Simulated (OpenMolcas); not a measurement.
# Rh⁴⁺ among point charges: CASSCF and CASPT2 levels and susceptibility

Aim: the splitting of the states of Rh⁴⁺ in the field of 6 point charges, its lowest levels with spin-orbit coupling and its magnetic susceptibility.

Program: OpenMolcas 26.06. Level of theory: state-averaged CASSCF and CASPT2, spin-orbit coupling by RASSI with atomic mean-field integrals. These are calculated values, not measurements, unless marked.

### 1 The atom as given

| Quantity | Value |
| --- | --- |
| Species | Rh⁴⁺ (rhodium, Z = 45, 41 electrons) |
| Basis | ANO-RCC-VDZP [6s5p3d1f], 43 functions |
| Scalar Hamiltonian | DKH2, point nucleus |
| Inactive shells | 1s 2s 2p 3s 3p 3d 4s 4p |
| Active space | 5 electrons in 5 orbitals (4d) |
| Some configurations of this space | 4d5 |
| Orbitals | optimised for each spin and parity, averaged over all roots |

The outer shells:

4d5
```
4d [↑ ][↑ ][↑ ][↑ ][↑ ]
```

The ion sits among 6 point charges of -1.7 e arranged as a tetragonal octahedron (D4h), 2 Å from the ion, with the axial distance 1.800 Å.

The work runs as a chain of OpenMolcas steps in one folder; each step below is one input file. Labels, J, g values, rates, χT and fits are worked out afterwards by a script from the matrices that RASSI stores. The input lists half of the charges; inversion (Group=XYZ) makes the rest.

### 2 Basis and integrals

Input file a.inp:

```
&GATEWAY
Coord
1

Rh 0.0 0.0 0.0
Basis=ANO-RCC-VDZP
Group=XYZ
NoMove
AngMom=0.0 0.0 0.0
AMFI
XField
3 Angstrom 0
2.000000 0.000000 0.000000 -1.700000
0.000000 2.000000 0.000000 -1.700000
0.000000 0.000000 1.800000 -1.700000
&SEWARD
```

The run is started by

```bash
OMP_NUM_THREADS=1 MOLCAS_MEM=1689 MOLCAS_PROJECT=a pymolcas a.inp > a.log
```

Standard output:

```text
Basis set label: RH.ANO-RCC...6S5P3D1F.

      Electronic valence basis set:
      ------------------
      Associated Effective Charge  45.000000 au
      Associated Actual Charge     45.000000 au
      Nuclear Model: Point charge

      Shell  nPrim  nBasis  Cartesian Spherical Contaminant
         s      21       6        X
         p      18       5        X
         d      13       3                 X
         f       6       1                 X
                  Relativistic Douglas-Kroll-Hess integrals:
                    - DKH order of Hamiltonian: 2
                    - DKH order of Properties : 0
                  Atomic mean-field integrals
```

### 3 Reference wave functions, sextets of even parity, 1 root

Input file a.inp:

```
&RASSCF
FileOrb=start.orb
Symmetry=1
Spin=6
nActEl=5 0 0
Inactive=9 9
Ras2=5 0
CIRoot=1 1 1
SDav=1
CIMx=300
Iter=120 100
PrWF=0.3
OrbListing=Nothing
MaxOrb=0
>>> COPY $Project.JobIph JOB001
```

start.orb holds the contracted functions of the basis, ordered by shell, or the orbitals of the step before.

Standard output, shortened:

```text
[...]
      Number of active orbitals                  5
[...]
      Spin quantum number                      2.5
[...]
      Active orbitals                            5   0
[...]
      Number of CSFs                             1
      Number of root(s) required                 1
[...]
      Convergence after  8 iterations
[...]
      Natural orbitals and occupation numbers for root  1
      sym 1:   1.000000   1.000000   1.000000   1.000000   1.000000
::    RASSCF root number  1 Total energy:  -4788.16440092
```

### 4 Reference wave functions, quartets of even parity, 24 roots

Input file a.inp:

```
&RASSCF
FileOrb=start.orb
Symmetry=1
Spin=4
nActEl=5 0 0
Inactive=9 9
Ras2=5 0
CIRoot=24 24 1
SDav=24
CIMx=300
Iter=120 100
PrWF=0.3
OrbListing=Nothing
MaxOrb=0
>>> COPY $Project.JobIph JOB002
```

The run is started by

```bash
OMP_NUM_THREADS=1 MOLCAS_MEM=1689 MOLCAS_PROJECT=a pymolcas a.inp > a.log
```

Standard output, shortened:

```text
[...]
      Number of active orbitals                  5
[...]
      Spin quantum number                      1.5
[...]
      Active orbitals                            5   0
[...]
      Number of CSFs                            24
      Number of root(s) required                24
[...]
      Convergence after  7 iterations
[...]
      Natural orbitals and occupation numbers for root  1
      sym 1:   1.012399   0.987061   0.091507   1.907821   1.001211
      Natural orbitals and occupation numbers for root  2
      sym 1:   1.907821   0.987061   0.091507   1.012399   1.001211
      Natural orbitals and occupation numbers for root  3
      sym 1:   1.669068   1.000000   0.330932   1.000000   1.000000
::    RASSCF root number  1 Total energy:  -4788.05206759
::    RASSCF root number  2 Total energy:  -4788.05206759
::    RASSCF root number  3 Total energy:  -4788.04454948
[...]
::    RASSCF root number 21 Total energy:  -4787.92550926
::    RASSCF root number 22 Total energy:  -4787.92550926
::    RASSCF root number 23 Total energy:  -4787.92247126
::    RASSCF root number 24 Total energy:  -4787.90393550
```

### 5 Reference wave functions, doublets of even parity, 75 roots

Input file a.inp:

```
&RASSCF
FileOrb=start.orb
Symmetry=1
Spin=2
nActEl=5 0 0
Inactive=9 9
Ras2=5 0
CIRoot=75 75 1
SDav=75
CIMx=300
Iter=120 100
PrWF=0.3
OrbListing=Nothing
MaxOrb=0
>>> COPY $Project.JobIph JOB003
```

The run is started by

```bash
OMP_NUM_THREADS=1 MOLCAS_MEM=1689 MOLCAS_PROJECT=a pymolcas a.inp > a.log
```

Standard output, shortened:

```text
[...]
      Number of active orbitals                  5
[...]
      Spin quantum number                      0.5
[...]
      Active orbitals                            5   0
[...]
      Number of CSFs                            75
      Number of root(s) required                75
[...]
      Convergence after  7 iterations
[...]
      Natural orbitals and occupation numbers for root  1
      sym 1:   1.831093   1.853311   0.092216   0.164772   1.058609
      Natural orbitals and occupation numbers for root  2
      sym 1:   0.164772   1.831093   0.092216   1.058609   1.853311
      Natural orbitals and occupation numbers for root  3
      sym 1:   0.331267   1.708039   0.094731   1.157924   1.708039
::    RASSCF root number  1 Total energy:  -4788.00525721
::    RASSCF root number  2 Total energy:  -4788.00525721
::    RASSCF root number  3 Total energy:  -4787.99848382
[...]
::    RASSCF root number 27 Total energy:  -4787.92848516
::    RASSCF root number 28 Total energy:  -4787.92149761
::    RASSCF root number 29 Total energy:  -4787.92100575
::    RASSCF root number 30 Total energy:  -4787.92020439
```

### 6 State interaction with spin-orbit coupling

Input file a.inp:

```
&RASSI
NrOfJobIphs=3 1 24 75
1
1 2 3 4 5 6 7 8 9 10 11 12 13 14 15 16 17 18 19 20 21 22 23 24
1 2 3 4 5 6 7 8 9 10 11 12 13 14 15 16 17 18 19 20 21 22 23 24 25 26 27
28 29 30 31 32 33 34 35 36 37 38 39 40 41 42 43 44 45 46 47 48 49 50 51
52 53 54 55 56 57 58 59 60 61 62 63 64 65 66 67 68 69 70 71 72 73 74 75
IphNames
JOB001
JOB002
JOB003
EJob
SpinOrbit
DIPRint=1.0
SOCoupling=1000.0
Subsets=2
Property=9
'ANGMOM' 1 'ANGMOM' 2 'ANGMOM' 3 'MLTPL  1' 1 'MLTPL  1' 2 'MLTPL  1' 3
'AMFI' 1 'AMFI' 2 'AMFI' 3
SOProperty=3
'ANGMOM' 1 'ANGMOM' 2 'ANGMOM' 3
```

Standard output:

```text
SPIN-FREE ENERGIES:
  (Shifted by EMIN (a.u.) =      -4788.1644009240)

 SF State       Relative EMIN(au)   Rel lowest level(eV)    D:o, cm**(-1)      L_eff

     1             0.0000000000        0.0000000000              0.0000         0.0
     2             0.1123333372        3.0567458268          24654.3178         3.3
     3             0.1123333372        3.0567458268          24654.3178         3.3
     4             0.1198514398        3.2613238211          26304.3506         3.6
     5             0.1207308764        3.2852545098          26497.3646         3.4
     6             0.1342636668        3.6535004960          29467.4688         3.9
     7             0.1342636668        3.6535004960          29467.4688         3.9
     8             0.1342912466        3.6542509794          29473.5218         4.0
     9             0.1375936477        3.7441138927          30198.3151         4.0
    10             0.1381327205        3.7587828104          30316.6279         4.0
    11             0.1556376739        4.2351168583          34158.5211         2.6
    26             0.1591437107        4.3305209802          34928.0072         5.0
    27             0.1591437107        4.3305209802          34928.0072         5.0
    12             0.1616628127        4.3990692369          35480.8862         2.3
    13             0.1616628127        4.3990692369          35480.8862         2.3
    14             0.1638308391        4.4580642426          35956.7130         2.1
    28             0.1659171072        4.5148344880          36414.5959         5.1
    15             0.1704014373        4.6368593271          37398.7926         2.0
    16             0.1759284165        4.7872560923          38611.8244         2.2
    29             0.1776691351        4.8346234587          38993.8679         5.4
    30             0.1776691351        4.8346234587          38993.8679         5.4
    31             0.1777594707        4.8370816171          39013.6943         5.3
    32             0.1821170119        4.9556563533          39970.0641         5.7
    33             0.1824584088        4.9649462348          40044.9920         5.4
    34             0.1824584088        4.9649462348          40044.9920         5.4
    18             0.1842494723        5.0136835573          40438.0850         2.1
    17             0.1842494723        5.0136835573          40438.0850         2.1
    35             0.1854071073        5.0451844096          40692.1565         5.5
    36             0.1879489319        5.1143509815          41250.0226         5.5
    37             0.1913318786        5.2064056505          41992.4935         5.8
    38             0.1963664586        5.3434035515          43097.4561         6.0
    39             0.2045425458        5.5658862187          44891.8998         4.5
    40             0.2045425458        5.5658862187          44891.8998         4.5
    41             0.2052296658        5.5845837051          45042.7052         3.7
    42             0.2098191585        5.7094701634          46049.9825         3.5
    43             0.2113452096        5.7509961309          46384.9120         4.1
    44             0.2115826983        5.7574585269          46437.0347         4.0
    45             0.2166030034        5.8940679870          47538.8643         3.8
    46             0.2223894165        6.0515243095          48808.8352         3.8
    47             0.2223894165        6.0515243095          48808.8352         3.8
Eigenvalues of complex Hamiltonian:
   -----------------------------------
  (Shifted by EMIN (a.u.) =      -4788.1644009240)

 SO State       Relative EMIN(au)   Rel lowest level(eV)    D:o, cm**(-1)     J-value

     1            -0.0018034418        0.0000000000              0.0000         1.2
     2            -0.0018034418        0.0000000000              0.0000         1.2
     3            -0.0017648576        0.0010499291              8.4682         2.1
     4            -0.0017648576        0.0010499291              8.4682         2.1
     5            -0.0017419718        0.0016726829             13.4911         2.5
     6            -0.0017419718        0.0016726829             13.4911         2.5
     7             0.1076892156        2.9794469931          24030.8606         3.3
     8             0.1076892156        2.9794469931          24030.8606         3.3
     9             0.1079158216        2.9856132545          24080.5949         3.5
    10             0.1079158216        2.9856132545          24080.5949         3.5
    11             0.1103422583        3.0516399604          24613.1362         3.6
    12             0.1103422583        3.0516399604          24613.1362         3.6
    13             0.1131309786        3.1275249062          25225.1895         3.3
    14             0.1131309786        3.1275249062          25225.1895         3.3
    15             0.1161578433        3.2098900900          25889.5096         2.2
    16             0.1161578433        3.2098900900          25889.5096         2.2
    17             0.1167732263        3.2266355165          26024.5705         2.9
    18             0.1167732263        3.2266355165          26024.5705         2.9
    19             0.1186384576        3.2773910445          26433.9415         2.5
    20             0.1186384576        3.2773910445          26433.9415         2.5
    21             0.1189966960        3.2871392074          26512.5657         2.3
    22             0.1189966960        3.2871392074          26512.5657         2.3
    23             0.1308111269        3.6086262506          29105.5336         2.9
    24             0.1308111269        3.6086262506          29105.5336         2.9
    25             0.1324209507        3.6524317877          29458.8491         3.8
    26             0.1324209507        3.6524317877          29458.8491         3.8
    27             0.1326059093        3.6574647678          29499.4428         3.6
    28             0.1326059093        3.6574647678          29499.4428         3.6
    29             0.1328182246        3.6632421605          29546.0406         3.6
    30             0.1328182246        3.6632421605          29546.0406         3.6
    31             0.1329278753        3.6662259089          29570.1062         4.0
    32             0.1329278753        3.6662259089          29570.1062         4.0
    33             0.1331587524        3.6725083943          29620.7778         3.4
    34             0.1331587524        3.6725083943          29620.7778         3.4
    35             0.1349663265        3.7216949936          30017.4945         2.3
    36             0.1349663265        3.7216949936          30017.4945         2.3
    37             0.1356740792        3.7409539244          30172.8282         3.8
    38             0.1356740792        3.7409539244          30172.8282         3.8
    39             0.1364476227        3.7620031157          30342.6014         2.9
    40             0.1364476227        3.7620031157          30342.6014         2.9
    41             0.1364701293        3.7626155504          30347.5410         4.1
Weights of the five most important spin-orbit-free states for each spin-orbit state.

 SO State  Total energy (au)           Spin-free states, spin, and weights
 -------------------------------------------------------------------------------------------------------
    1        -0.001803       1 2.5  0.9873    2 1.5  0.0033    3 1.5  0.0033   17 1.5  0.0022   18 1.5  0.0022
    2        -0.001803       1 2.5  0.9873    2 1.5  0.0033    3 1.5  0.0033   17 1.5  0.0022   18 1.5  0.0022
    3        -0.001765       1 2.5  0.9880   16 1.5  0.0024    5 1.5  0.0021    3 1.5  0.0020    2 1.5  0.0020
    4        -0.001765       1 2.5  0.9880   16 1.5  0.0024    5 1.5  0.0021    3 1.5  0.0020    2 1.5  0.0020
    5        -0.001742       1 2.5  0.9884   16 1.5  0.0037    5 1.5  0.0031    2 1.5  0.0012    3 1.5  0.0012
    6        -0.001742       1 2.5  0.9884   16 1.5  0.0037    5 1.5  0.0031    2 1.5  0.0012    3 1.5  0.0012
    7         0.107689       2 1.5  0.4521    3 1.5  0.4521   28 0.5  0.0146   14 1.5  0.0142    5 1.5  0.0106
    8         0.107689       2 1.5  0.4521    3 1.5  0.4521   28 0.5  0.0146   14 1.5  0.0142    5 1.5  0.0106
    9         0.107916       2 1.5  0.4453    3 1.5  0.4453    4 1.5  0.0569   11 1.5  0.0157   42 0.5  0.0083
   10         0.107916       2 1.5  0.4453    3 1.5  0.4453    4 1.5  0.0569   11 1.5  0.0157   42 0.5  0.0083
   11         0.110342       3 1.5  0.4755    2 1.5  0.4755    4 1.5  0.0096   11 1.5  0.0063   27 0.5  0.0057
   12         0.110342       3 1.5  0.4755    2 1.5  0.4755    4 1.5  0.0096   11 1.5  0.0063   26 0.5  0.0057
```

These steps took 26 s in all on 1 thread of Arm Neoverse V1, shared host.

Spin-free states, with their symmetry labels:

```
state  degeneracy  E (cm-1)  free-ion L (%)
  6A1           1         0         S (100)
   4E           2     24654          G (65)
  4B2           1     26304          G (71)
  4A2           1     26497          G (71)
   4E           2     29467          G (96)
  4B1           1     29474          G (96)
  4A1           1     30198         G (100)
  4A1           1     30317         G (100)
  4B2           1     34159          D (72)
   2E           2     34928          I (48)
   4E           2     35481          D (76)
  4B1           1     35957          D (92)
  2B2           1     36415          I (55)
  4A1           1     37399         D (100)
  4A2           1     38612          P (71)
   2E           2     38994          I (69)
  2B1           1     39014          I (72)
  2A2           1     39970          I (78)
   2E           2     40045          I (72)
   4E           2     40438          P (59)
  2A1           1     40692          I (70)
  2B2           1     41250          I (78)
  2B1           1     41992          I (86)
  2A1           1     43097          I (98)
```

With spin-orbit coupling:

```
E (cm-1)  Degeneracy  Label  2S+1               g
     0.0           2   E3/2     6  0.11 0.11 9.98
     8.5           2   E3/2     6  0.11 0.11 5.99
    13.5           2   E1/2     6  2.00 5.99 5.99
   24031           2   E3/2     4  1.61 3.54 3.54
   24081           2   E3/2     4  2.06 3.97 3.97
   24613           2   E1/2     4  0.12 0.98 0.98
   25225           2   E1/2     4  0.88 0.88 4.07
   25890           2   E3/2     4  0.84 0.84 1.07
   26025           2   E1/2     4  0.19 0.19 6.66
   26434           2   E3/2     4  1.48 1.48 1.52
   26513           2   E1/2     4  1.01 3.65 3.65
   29106           2   E3/2     4  1.31 2.07 2.07
   29459           2   E3/2     4  0.35 1.22 1.22
   29499           2   E1/2     4  2.55 2.64 2.64
   29546           2   E1/2     4  1.60 3.83 3.83
   29570           2   E3/2     4  2.07 2.07 3.24
   29621           2   E1/2     4  1.01 1.01 4.30
   30017           2   E3/2     4  0.16 0.16 6.19
   30173           2   E1/2     4  1.95 3.44 3.44
   30343           2   E1/2     4  1.91 4.17 4.17
   30348           2   E3/2     4  0.07 0.07 5.56
   33352           2   E3/2     4  3.21 3.21 3.62
   34062           2   E1/2     4  0.11 0.11 6.54
   34296           2   E3/2     2  1.86 1.86 3.68
```

The table of states holds 24 of 76 computed; the rest, higher up, is left out. Principal g values are given for doublets only; a zero marks a field direction without first-order Zeeman splitting.

Powder χT (cm³ K/mol): 3.52 at 2 K, 3.96 at 5 K, 4.22 at 10 K, 4.32 at 20 K, 4.36 at 50 K, 4.36 at 100 K, 4.36 at 150 K, 4.36 at 200 K, 4.36 at 250 K, 4.36 at 300 K.

Orbitals of the lowest block (energies include the constant potential of the surroundings):

```csv
shell,space,energy (hartree),mean occupation,⟨r²⟩ (bohr²)
1s,inactive,-856.6066,2.000,0.00140
2s,inactive,-126.5098,2.000,0.0236
2p,inactive,-113.1172,6.000,0.0187
3s,inactive,-23.2271,2.000,0.173
3p,inactive,-18.6967,6.000,0.175
3d,inactive,-11.4305,10.000,0.163
4s,inactive,-2.8362,2.000,1.08
4p,inactive,-1.4249,6.000,1.28
4d,RAS2,,5.000,2.00
```

(Part 1 of 2 ends here.)
